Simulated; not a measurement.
# KF: Br on a F site, part 3 of 4

A defect calculation: Br on a F site in KF, supercell of 32 sites, in the charges +1, 0, -1.

DFT PBE, scalar-relativistic, plane waves, PAW.

### 8 The log goes on: Br on a F site (b), charge +1, atoms relaxed at the host's cell

The log, continued:

```text
  k-point 0 ↑: bands = ["-24.7339", "-24.7339", "-24.7339", "-24.6976", "-24.6976", "-24.6976", "-24.6518", "-24.6347", "-24.6347", "-24.6347", "-24.6336", "-24.6336", "-24.5140", "-24.5140", "-24.5140", "-24.5131", "-17.7184", "-17.7184", "-17.7184", "-17.2955", "-17.2955", "-17.2929", "-17.2929", "-17.2929", "-17.2916", "-17.2911", "-17.2911", "-17.2911", "-17.2876", "-17.2876", "-17.2876", "-11.4169", "-8.4004", "-8.4004", "-8.4004", "-8.3943", "-8.3943", "-8.3754", "-8.3754", "-8.3754", "-8.3323", "-8.2712", "-8.2712", "-8.2712", "-8.2391", "-8.2391", "-8.2391", "-8.2356", "-8.2356", "-8.2175", "-8.2175", "-8.2175", "-8.1700", "-8.1591", "-8.1591", "-8.1117", "-8.1117", "-8.1117", "-8.1036", "-8.1036", "-8.1036", "-8.0989", "-8.0989", "-8.0989", "-8.0924", "-8.0924", "-8.0924", "-8.0350", "-8.0350", "-8.0350", "-8.0339", "-8.0237", "-7.9766", "-7.9766", "-7.9734", "-7.9734", "-7.9734", "-7.9531", "-7.9531", "-7.9531", "0.6483", "0.6483", "0.6483", "0.7244", "0.7244", "0.7244", "0.7273", "0.7273", "0.7273", "0.7610", "0.7642", "0.7642", "0.9877", "0.9877", "0.9877", "1.0100", "1.0409", "1.0409", "1.0409", "1.0737", "1.0737", "1.0737", "1.0748", "1.0790", "1.0790", "1.1296", "1.1296", "1.1296", "1.1615", "1.1615", "1.1707", "1.1707", "1.1707", "1.1892", "1.1892", "1.1892", "1.1952", "1.2279", "1.2279", "1.2279", "1.2473", "1.2473", "1.2473", "1.2495", "1.2495", "1.2524", "1.2524", "1.2524", "9.0126", "9.0126", "9.0126", "9.0843", "10.0303", "10.0303", "10.0303", "10.3594", "10.3594", "10.4629", "10.4779", "10.4779", "10.4779", "10.5292", "10.5292", "10.5292", "11.0460", "11.0460", "11.1974", "11.1974", "11.1974", "11.2150", "11.2150", "11.2150", "11.2984", "11.3273", "11.3273", "11.3273", "11.3982", "11.3982", "11.3982", "11.7462", "12.5141"]
  k-point 1 ↑: bands = ["-24.7500", "-24.7271", "-24.7095", "-24.7095", "-24.7067", "-24.6911", "-24.6482", "-24.6394", "-24.6394", "-24.6375", "-24.6300", "-24.6292", "-24.5142", "-24.5142", "-24.5138", "-24.5126", "-17.7322", "-17.7181", "-17.7048", "-17.3112", "-17.3112", "-17.3110", "-17.2929", "-17.2929", "-17.2917", "-17.2912", "-17.2897", "-17.2897", "-17.2741", "-17.2735", "-17.2678", "-11.4120", "-8.5064", "-8.5064", "-8.4257", "-8.4109", "-8.4109", "-8.3658", "-8.3289", "-8.3039", "-8.2988", "-8.2921", "-8.2921", "-8.2839", "-8.2724", "-8.2724", "-8.2240", "-8.2240", "-8.2101", "-8.1931", "-8.1841", "-8.1841", "-8.1671", "-8.1626", "-8.1624", "-8.1624", "-8.1455", "-8.1455", "-8.1452", "-8.1014", "-8.0979", "-8.0885", "-8.0885", "-8.0728", "-8.0707", "-8.0707", "-8.0632", "-8.0419", "-8.0382", "-8.0054", "-7.9920", "-7.9920", "-7.9873", "-7.9748", "-7.9748", "-7.9689", "-7.9638", "-7.9456", "-7.9456", "-7.9248", "0.3909", "0.3909", "0.5655", "0.5655", "0.5676", "0.7148", "0.7196", "0.7880", "0.7967", "0.8957", "0.9082", "0.9131", "0.9131", "0.9354", "0.9542", "0.9542", "0.9645", "0.9645", "1.0053", "1.0473", "1.0568", "1.0568", "1.0766", "1.1169", "1.1169", "1.1273", "1.1292", "1.1418", "1.1522", "1.1522", "1.1660", "1.1905", "1.1935", "1.1981", "1.2096", "1.2217", "1.2217", "1.2487", "1.2487", "1.2572", "1.2795", "1.2795", "1.3329", "1.3329", "1.3334", "1.3362", "1.3827", "1.3827", "8.0914", "9.6125", "9.6331", "9.6331", "9.6578", "9.8013", "9.8828", "9.8828", "10.3245", "10.4225", "10.4225", "10.4839", "10.5649", "10.5649", "10.6454", "10.7225", "10.7751", "10.8474", "10.8474", "10.9733", "11.0503", "11.1172", "11.1345", "11.3086", "11.3086", "11.3990", "11.3990", "11.4294", "11.5632", "11.6233", "11.8753", "12.1102", "12.3390"]
  k-point 0 ↓: bands = ["-24.7331", "-24.7331", "-24.7331", "-24.6970", "-24.6970", "-24.6970", "-24.6491", "-24.6323", "-24.6323", "-24.6323", "-24.6310", "-24.6310", "-24.5143", "-24.5143", "-24.5143", "-24.5134", "-17.6748", "-17.6748", "-17.6748", "-17.2233", "-17.2233", "-17.2206", "-17.2206", "-17.2206", "-17.2195", "-17.2188", "-17.2188", "-17.2188", "-17.2155", "-17.2155", "-17.2155", "-11.1413", "-8.3991", "-8.3991", "-8.3991", "-8.3909", "-8.3909", "-8.3745", "-8.3745", "-8.3745", "-8.3253", "-8.2694", "-8.2694", "-8.2694", "-8.2382", "-8.2382", "-8.2382", "-8.2335", "-8.2335", "-8.2133", "-8.2133", "-8.2133", "-8.1694", "-8.1571", "-8.1571", "-8.1102", "-8.1102", "-8.1102", "-8.1029", "-8.1029", "-8.1029", "-8.0964", "-8.0964", "-8.0964", "-8.0915", "-8.0915", "-8.0915", "-8.0350", "-8.0350", "-8.0350", "-8.0243", "-8.0122", "-7.9765", "-7.9765", "-7.9734", "-7.9734", "-7.9734", "-7.9531", "-7.9531", "-7.9531", "0.7354", "0.7354", "0.7354", "0.7500", "0.7500", "0.7500", "0.8396", "0.8396", "0.8421", "0.8647", "0.8647", "0.8647", "1.0337", "1.0337", "1.0337", "1.0538", "1.1004", "1.1004", "1.1004", "1.1296", "1.1296", "1.1328", "1.1328", "1.1328", "1.1750", "1.2098", "1.2098", "1.2098", "1.2121", "1.2121", "1.2121", "1.2392", "1.2451", "1.2451", "1.2690", "1.2690", "1.2690", "1.2818", "1.2818", "1.2818", "1.3021", "1.3021", "1.3021", "1.3127", "1.3127", "1.4154", "1.4154", "1.4154", "9.0259", "9.0259", "9.0259", "9.1107", "10.0799", "10.0799", "10.0799", "10.3668", "10.3668", "10.4700", "10.4833", "10.4833", "10.4833", "10.5363", "10.5363", "10.5363", "11.0586", "11.0586", "11.2048", "11.2048", "11.2048", "11.2293", "11.2293", "11.2293", "11.3323", "11.3328", "11.3328", "11.3328", "11.4196", "11.4196", "11.4196", "11.7559", "12.5515"]
  k-point 1 ↓: bands = ["-24.7490", "-24.7263", "-24.7089", "-24.7089", "-24.7060", "-24.6905", "-24.6456", "-24.6368", "-24.6368", "-24.6349", "-24.6276", "-24.6268", "-24.5146", "-24.5146", "-24.5142", "-24.5129", "-17.6888", "-17.6746", "-17.6611", "-17.2392", "-17.2392", "-17.2390", "-17.2205", "-17.2205", "-17.2195", "-17.2190", "-17.2176", "-17.2176", "-17.2015", "-17.2010", "-17.1956", "-11.1354", "-8.5039", "-8.5039", "-8.4235", "-8.4069", "-8.4069", "-8.3649", "-8.3280", "-8.2999", "-8.2953", "-8.2909", "-8.2909", "-8.2825", "-8.2712", "-8.2712", "-8.2221", "-8.2221", "-8.2086", "-8.1919", "-8.1820", "-8.1820", "-8.1662", "-8.1611", "-8.1611", "-8.1582", "-8.1447", "-8.1447", "-8.1438", "-8.0982", "-8.0966", "-8.0876", "-8.0876", "-8.0698", "-8.0698", "-8.0698", "-8.0632", "-8.0419", "-8.0376", "-8.0055", "-7.9919", "-7.9919", "-7.9842", "-7.9748", "-7.9748", "-7.9689", "-7.9634", "-7.9457", "-7.9457", "-7.9063", "0.5186", "0.5186", "0.6156", "0.6156", "0.6689", "0.7408", "0.8286", "0.8330", "0.8501", "0.9332", "0.9332", "0.9446", "0.9939", "0.9967", "0.9967", "1.0243", "1.0327", "1.0327", "1.0682", "1.1085", "1.1476", "1.1597", "1.1597", "1.1636", "1.2036", "1.2036", "1.2190", "1.2190", "1.2198", "1.2235", "1.2300", "1.2560", "1.2565", "1.2632", "1.2632", "1.2921", "1.2962", "1.3166", "1.3166", "1.3637", "1.3637", "1.3721", "1.3757", "1.3862", "1.4097", "1.4097", "1.5171", "1.5171", "8.1047", "9.6249", "9.6530", "9.6530", "9.6839", "9.8277", "9.9044", "9.9044", "10.3371", "10.4453", "10.4453", "10.5001", "10.5833", "10.5833", "10.6709", "10.7402", "10.7770", "10.8563", "10.8563", "10.9822", "11.0578", "11.1212", "11.1589", "11.3216", "11.3216", "11.4074", "11.4074", "11.4375", "11.5667", "11.6416", "11.8947", "12.1186", "12.3522"]
--- Relaxed structure (4 steps of the walk, 4 accepted, 0 SCFs on fresh bases) ---
  F+E_penalty+E_count = -39557.07443183 eV   max|allowed force component| = 1.465e-2 eV/Å
  atoms:
    - { symbol: K, position: [0.25, 0.774536530559272, 0.024536530559271963] }
    - { symbol: K, position: [0.25000000000000006, 1.0, 0.7499999999999999] }
    - { symbol: K, position: [0.25000000000000006, 0.225463469440728, 0.47546346944072804] }
    - { symbol: K, position: [0.0, 0.75, 0.25000000000000006] }
    - { symbol: K, position: [0.24999999999999994, 0.49999999999999994, 0.25] }
    - { symbol: K, position: [1.0, 1.0, 1.0] }
    - { symbol: K, position: [-0.024536530559271963, 0.22546346944072793, 0.7499999999999999] }
    - { symbol: K, position: [0.7499999999999999, 0.7499999999999999, 0.5] }
    - { symbol: K, position: [-0.02453653055927195, 0.5, 0.47546346944072804] }
    - { symbol: K, position: [0.7500000000000001, 1.0000000000000002, 0.25000000000000006] }
    - { symbol: K, position: [0.75, 0.25000000000000006, 0.0] }
    - { symbol: K, position: [0.5245365305592721, 0.774536530559272, 0.7499999999999999] }
    - { symbol: K, position: [0.75, 0.5, 0.7499999999999999] }
    - { symbol: K, position: [0.4999999999999999, 0.9999999999999999, 0.5] }
    - { symbol: K, position: [0.49999999999999994, 0.24999999999999994, 0.25] }
    - { symbol: K, position: [0.524536530559272, 0.49999999999999994, 0.02453653055927197] }
    - { symbol: Br, position: [0.24999999999999994, 0.5, 0.75] }
    - { symbol: F, position: [0.25, 0.7516870720381827, 0.49831292796181703] }
    - { symbol: F, position: [0.25, -1.8001150001968962e-19, 0.25] }
    - { symbol: F, position: [-0.0016870720381828852, 0.5, 0.0016870720381828574] }
    - { symbol: F, position: [0.25, 0.24831292796181711, 0.001687072038182901] }
    - { symbol: F, position: [-0.0016870720381829114, 0.7516870720381829, 0.75] }
    - { symbol: F, position: [-0.0016870720381828574, -0.0033741440763657427, 0.49831292796181714] }
    - { symbol: F, position: [0.75, 0.5, 0.24999999999999997] }
    - { symbol: F, position: [-0.0016870720381829112, 0.24831292796181711, 0.24662585592363426] }
    - { symbol: F, position: [0.7533741440763657, 0.7516870720381829, 0.001687072038182901] }
    - { symbol: F, position: [0.7499999999999999, -1.8001150001968929e-19, 0.7499999999999999] }
    - { symbol: F, position: [0.5016870720381827, 0.49999999999999994, 0.4983129279618171] }
    - { symbol: F, position: [0.7466258559236342, 0.24831292796181714, 0.4983129279618171] }
    - { symbol: F, position: [0.5016870720381827, 0.7516870720381827, 0.2533741440763658] }
    - { symbol: F, position: [0.5016870720381827, 0.003374144076365798, 0.0016870720381828852] }
    - { symbol: F, position: [0.5016870720381827, 0.24831292796181714, 0.7499999999999999] }
--- Löwdin populations: 32 sites ---
  site symbol       q [e]    m [muB]
     0      K      8.1561     0.0006
     1      K      8.1396    -0.0006
     2      K      8.1561     0.0006
     3      K      8.1350    -0.0002
     4      K      8.1396    -0.0006
     5      K      8.1350    -0.0002
     6      K      8.1561     0.0006
     7      K      8.1350    -0.0002
     8      K      8.1561     0.0006
     9      K      8.1396    -0.0006
    10      K      8.1350    -0.0002
    11      K      8.1561     0.0006
    12      K      8.1396    -0.0006
    13      K      8.1350    -0.0002
    14      K      8.1350    -0.0002
    15      K      8.1561     0.0006
    16     Br      7.3122     0.3782
    17      F      7.7442     0.0460
    18      F      7.7628     0.0271
    19      F      7.7442     0.0460
    20      F      7.7442     0.0460
    21      F      7.7442     0.0460
    22      F      7.7442     0.0460
    23      F      7.7628     0.0271
    24      F      7.7442     0.0460
    25      F      7.7442     0.0460
    26      F      7.7628     0.0271
    27      F      7.7442     0.0460
    28      F      7.7442     0.0460
    29      F      7.7442     0.0460
    30      F      7.7442     0.0460
    31      F      7.7442     0.0460
  spilling = 0.004564 (of n_electrons = 255.000000)
```

It took 74 s on 4 threads of Arm Neoverse V1, shared host; peak memory 2 GiB.

The steps of the relaxation:

| step | energy from step 1 (eV/cell) | largest force component (eV/Å) |
| --- | --- | --- |
| 1 | 0.0000 | 0.2252 |
| 2 | -0.0033 | 0.2367 |
| 3 | -0.0432 | 0.0147 |
| 4 | -0.0432 | 0.0147 |

Step 1 is the start. Step 4 solves the same geometry again.

The largest move, 0.03 Å, is shared by several atoms, F31 among them.

The cell's moment is 1.00 μB; within the atoms' spheres the largest parts sit on Br17 (0.31).

The maps below use the cell's axes, with the origin moved to put the defect at the centre.

Density in a lattice plane of the grid's cell (edges 9.39 and 9.39 Å, at 0.500 of the third edge), which holds K and Br and F.

Ten even steps from '0' (0.01 e/Å³) to '9' (12.91 e/Å³):
```
410000000002210000000002
000000000000000000000000
000000000000000000011000
000000220000000000232000
000003950000000001331000
000002310000000001110000
000000000000000000000000
000000000000000000000000
221000000000000000000000
331000000000000000000002
210000000000000000000002
000000000000000000000000
000000000000000000000000
000000110000000000120000
000012320000000003960000
000023310000000002410000
000011100000000000000000
000000000000000000000000
220000000000221000000000
950000000002331000000003
```
Columns run along the first of these edges and rows up along the second, over one cell in 24 and 20 even steps from the bottom left corner. Atoms in the plane (fractional): K at (0.51, 0.99), K at (0.23, 0.22), K at (0.01, 0.49), K at (0.78, 0.77), Br at (0.51, 0.49), F at (0.25, 0.75), F at (0.01, 0.99), F at (0.76, 0.24).

ELF in the same plane.

Values, 12 rows by 12 columns:
```
0.78 0.30 0.01 0.04 0.03 0.74 0.87 0.38 0.00 0.05 0.09 0.44
0.07 0.01 0.14 0.71 0.58 0.04 0.06 0.01 0.11 0.86 0.86 0.13
0.00 0.04 0.71 0.51 0.76 0.08 0.01 0.01 0.65 0.74 0.87 0.17
0.02 0.03 0.58 0.76 0.28 0.03 0.46 0.32 0.22 0.77 0.32 0.01
0.83 0.74 0.04 0.08 0.03 0.68 0.87 0.87 0.35 0.01 0.00 0.13
0.60 0.87 0.06 0.01 0.46 0.87 0.01 0.80 0.61 0.01 0.02 0.83
0.86 0.38 0.01 0.01 0.32 0.87 0.80 0.79 0.09 0.03 0.03 0.74
0.06 0.00 0.11 0.65 0.22 0.35 0.61 0.09 0.12 0.68 0.58 0.03
0.00 0.05 0.86 0.74 0.77 0.01 0.01 0.03 0.68 0.55 0.78 0.10
0.03 0.09 0.86 0.87 0.32 0.00 0.02 0.03 0.58 0.78 0.33 0.01
0.71 0.44 0.13 0.17 0.01 0.13 0.83 0.74 0.03 0.10 0.01 0.12
0.47 0.78 0.07 0.00 0.02 0.83 0.60 0.86 0.06 0.00 0.03 0.71
```
Columns run along the first of these edges and rows up along the second, over one cell in 12 and 12 even steps from the bottom left corner. Atoms in the plane (fractional): K at (0.51, 0.99), K at (0.23, 0.22), K at (0.01, 0.49), K at (0.78, 0.77), Br at (0.51, 0.49), F at (0.25, 0.75), F at (0.01, 0.99), F at (0.76, 0.24).

Both are smooth fields of the valence electrons: close to the nuclei they are not physical.

Spin density (up less down) in a lattice plane of the grid's cell (edges 9.39 and 9.39 Å, at 0.500 of the third edge), which holds K and Br and F.

Values in e/Å³, 12 rows by 12 columns:
```
 0.00  0.00  0.00  0.00  0.00  0.00  0.00  0.00  0.00  0.00  0.00  0.00
 0.00  0.00  0.00  0.01  0.00  0.00  0.00  0.00  0.00  0.00  0.00  0.00
 0.00  0.00  0.01  0.09  0.01  0.00  0.00  0.00  0.00  0.00  0.00  0.00
 0.00  0.00  0.00  0.01  0.00  0.00  0.00  0.01  0.00  0.00  0.00  0.00
 0.00  0.00  0.00  0.00  0.00  0.01  0.05  0.04  0.01  0.00  0.00  0.00
 0.00  0.00  0.00  0.00  0.00  0.05 -0.01  0.05  0.01  0.00  0.00  0.00
 0.00  0.00  0.00  0.00  0.01  0.04  0.05  0.02  0.00  0.00  0.00  0.00
 0.00  0.00  0.00  0.00  0.00  0.01  0.01  0.00  0.00  0.01  0.00  0.00
 0.00  0.00  0.00  0.00  0.00  0.00  0.00  0.00  0.01  0.10  0.01  0.00
 0.00  0.00  0.00  0.00  0.00  0.00  0.00  0.00  0.00  0.01  0.00  0.00
 0.00  0.00  0.00  0.00  0.00  0.00  0.00  0.00  0.00  0.00  0.00  0.00
 0.05  0.00  0.00  0.00  0.00  0.00  0.00  0.00  0.00  0.00  0.00  0.00
```
Columns run along the first of these edges and rows up along the second, over one cell in 12 and 12 even steps from the bottom left corner. Atoms in the plane (fractional): K at (0.51, 0.99), K at (0.23, 0.22), K at (0.01, 0.49), K at (0.78, 0.77), Br at (0.51, 0.49), F at (0.25, 0.75), F at (0.01, 0.99), F at (0.76, 0.24).

The highest ELF values outside the cores: 0.88 in the shell around Br, 0.9 Å from Br; 0.82 in the shell around F, 0.6 Å from F.

### 9 Charge state -1


input.yaml reads:

```yaml
crystal:
  lattice:
    - [5.4206645416, -5.4206645416, -5.4206645416]
    - [-5.4206645416, -5.4206645416, 5.4206645416]
    - [-5.4206645416, 5.4206645416, -5.4206645416]
  atoms:
    - { symbol: K, position: [0.25, 0.7718443791, 0.0218443791], spin: 0.143 }
    - { symbol: K, position: [0.25, 1.0, 0.75] }
    - { symbol: K, position: [0.25, 0.2281556209, 0.4781556209], spin: 0.143 }
    - { symbol: K, position: [0.0, 0.75, 0.25] }
    - { symbol: K, position: [0.25, 0.5, 0.25] }
    - { symbol: K, position: [1.0, 1.0, 1.0] }
    - { symbol: K, position: [-0.0218443791, 0.2281556209, 0.75], spin: 0.143 }
    - { symbol: K, position: [0.75, 0.75, 0.5] }
    - { symbol: K, position: [-0.0218443791, 0.5, 0.4781556209], spin: 0.143 }
    - { symbol: K, position: [0.75, 1.0, 0.25] }
    - { symbol: K, position: [0.75, 0.25, 0.0] }
    - { symbol: K, position: [0.5218443791, 0.7718443791, 0.75], spin: 0.143 }
    - { symbol: K, position: [0.75, 0.5, 0.75] }
    - { symbol: K, position: [0.5, 1.0, 0.5] }
    - { symbol: K, position: [0.5, 0.25, 0.25] }
    - { symbol: K, position: [0.5218443791, 0.5, 0.0218443791], spin: 0.143 }
    - { symbol: Br, position: [0.25, 0.5, 0.75], spin: 0.143 }
    - { symbol: F, position: [0.25, 0.7539134657, 0.4960865343] }
    - { symbol: F, position: [0.25, 0.0, 0.25] }
    - { symbol: F, position: [-0.0039134657, 0.5, 0.0039134657] }
    - { symbol: F, position: [0.25, 0.2460865343, 0.0039134657] }
    - { symbol: F, position: [-0.0039134657, 0.7539134657, 0.75] }
    - { symbol: F, position: [-0.0039134657, -0.0078269314, 0.4960865343] }
    - { symbol: F, position: [0.75, 0.5, 0.25] }
    - { symbol: F, position: [-0.0039134657, 0.2460865343, 0.2421730686] }
    - { symbol: F, position: [0.7578269314, 0.7539134657, 0.0039134657] }
    - { symbol: F, position: [0.75, 0.0, 0.75] }
    - { symbol: F, position: [0.5039134657, 0.5, 0.4960865343] }
    - { symbol: F, position: [0.7421730686, 0.2460865343, 0.4960865343] }
    - { symbol: F, position: [0.5039134657, 0.7539134657, 0.2578269314] }
    - { symbol: F, position: [0.5039134657, 0.0078269314, 0.0039134657] }
    - { symbol: F, position: [0.5039134657, 0.2460865343, 0.75] }
  host:
    lattice:
      - [0.0, 2.7103322708, 2.7103322708]
      - [2.7103322708, 0.0, 2.7103322708]
      - [2.7103322708, 2.7103322708, 0.0]
    atoms:
      - { symbol: K, position: [0.0, 0.0, 0.0] }
      - { symbol: F, position: [0.5, 0.5, 0.5] }
total_charge: -1
basis:
  ecutwfc: 420
  xc_grid: 2
kpoints:
  mp_grid: { grid: [2, 2, 2], shift: [0.5, 0.5, 0.5] }
hamiltonian:
  xc: pbe
scf:
  occupations: { method: gaussian, width: 0.01 }
output:
  forces: true
  stress: false
  eigenvalues: true
  populations: true
  charged_corrections:
    defect_position: [0.25, 0.5, 0.75]
    epsilon: [[6.5394, 0.0, 0.0], [0.0, 6.5394, 0.0], [0.0, 0.0, 6.5394]]
  write_density: true
  write_potential: true
  elf: true
  volumetric_format: npy
magnetization:
  spin_polarized: true
relax:
  adjacent_minimum: "off"
  f_tol: 0.025
  max_steps: 45
```

On the command line:

```console
$ dft run input.yaml --threads 4 --pin off --max-ram 6144MiB --backend cpu --events-out ev --progress --plain --runs-dir out
```

The program printed, shortened:

```text
Warning: RAYON_NUM_THREADS=4 ignored (pool sized by the plan → 4); use --threads N
[...]
[... 5 set-up lines as earlier in the session ...]
[...]
Crystal: 32 atoms, lattice volume = 637.115 Å³
[...]
Fermi energy:    7.919969 eV
[...]
--- Forces (eV/Å), atoms counted from 1 ---
  atom   1  K      0.00292892    -0.00000000     0.00000000
  atom   2  K     -0.00000000    -0.00000000    -0.00000000
  atom   3  K     -0.00292892    -0.00000000    -0.00000000
  atom   4  K      0.00000000     0.00000000    -0.00000000
  atom   5  K     -0.00000000    -0.00000000    -0.00000000
  atom   6  K      0.00000000     0.00000000    -0.00000000
  atom   7  K     -0.00000000    -0.00292892    -0.00000000
  atom   8  K      0.00000000    -0.00000000    -0.00000000
[...]
```

[end of part 3 of 4]
